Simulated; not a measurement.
Predict the output of the script below (Python API).

Script `plan_fenio3.py`:
```python
# -*- coding: utf-8 -*-
"""What the engine would do for FeNiO3, without solving."""

import dft as az

XC = "PBE"
VDW = "d3bjatm"
WIDTH_EV = 0.15
TOLERANCE = 1e-08

xtal = (
    az.Lattice.of([2.52585, 1.4583, 4.582068], [-2.52585, 1.4583, 4.582068], [0.0, -2.9166, 4.582068])
    .atom("Fe", [0.147729, 0.147729, 0.147729])
    .atom("Fe", [0.848875, 0.848875, 0.848875])
    .atom("Ni", [0.646984, 0.646984, 0.646984])
    .atom("Ni", [0.34966, 0.34966, 0.34966])
    .atom("O", [0.055572, 0.752595, 0.450756])
    .atom("O", [0.56338, 0.95489, 0.229557])
    .atom("O", [0.229557, 0.56338, 0.95489])
    .atom("O", [0.752595, 0.450756, 0.055572])
    .atom("O", [0.450756, 0.055572, 0.752595])
    .atom("O", [0.95489, 0.229557, 0.56338])
    .moments(Fe=3.5, Ni=1.5)
)

base = (
    xtal.calculation()
    .functional(XC, dispersion=VDW)
    .pseudopotentials("paw")
    .kpoints(5)
    .occupations(az.OccupationsMethod.GAUSSIAN, width=WIDTH_EV)
    .spin("collinear")
    .scf(tolerance=TOLERANCE)
)
session = base.session()
print("features:", ", ".join(session.active_features))
print("SCF threshold (eV):", session.dr2_threshold)
planned = session.plan(dry_run=True)
told = planned.describe()
for name in ("ecut_ev", "ecutrho_ev", "n_bands", "nominal_top_band", "n_pw_range", "fft_dense", "fft_smooth", "n_sym_ops", "cell_volume_ang3"):
    print(f"{name:18s} {told[name]}")
for notice in planned.prep()["deck_notices"]:
    print("resolved:", notice["kind"])
```

Output of `python plan_fenio3.py`:
```text
DeckWarning: basis.ecutwfc = 420 eV, auto-derived from the records' recommended cutoffs: set by Fe (normal level)
features: AnyPaw, Paw, PbeFamilyXc, PairwiseDispersion, FractionalOccupations, GaussianSmearing, CollinearSpin
SCF threshold (eV): 1e-08
ecut_ev            420.0
ecutrho_ev         1680.0
n_bands            69
nominal_top_band   52
n_pw_range         [1935, 2005]
fft_dense          [40, 40, 40]
fft_smooth         [40, 40, 40]
n_sym_ops          3
cell_volume_ang3   101.26682928245918
resolved: structure_snapped_to_symmetry_deviation_below_warning_threshold
resolved: cutoff_auto_derived
resolved: cutoff_auto_derived
resolved: fft_grid_basis_resolved
resolved: n_bands_auto_derived
resolved: mixing_algorithm_auto_resolved
resolved: check_enabled
```
(Warnings from the package without file and line.)

The structure comes from a database and needn't be a stable phase.

(A comment or docstring line of the script was reworded after the run, the code is as it ran.)

The run behind this (10 atoms in its input) took 0.7 s (wall time) on one thread of Arm Neoverse V1. The host was shared, so the time is rough. The program was a development build.
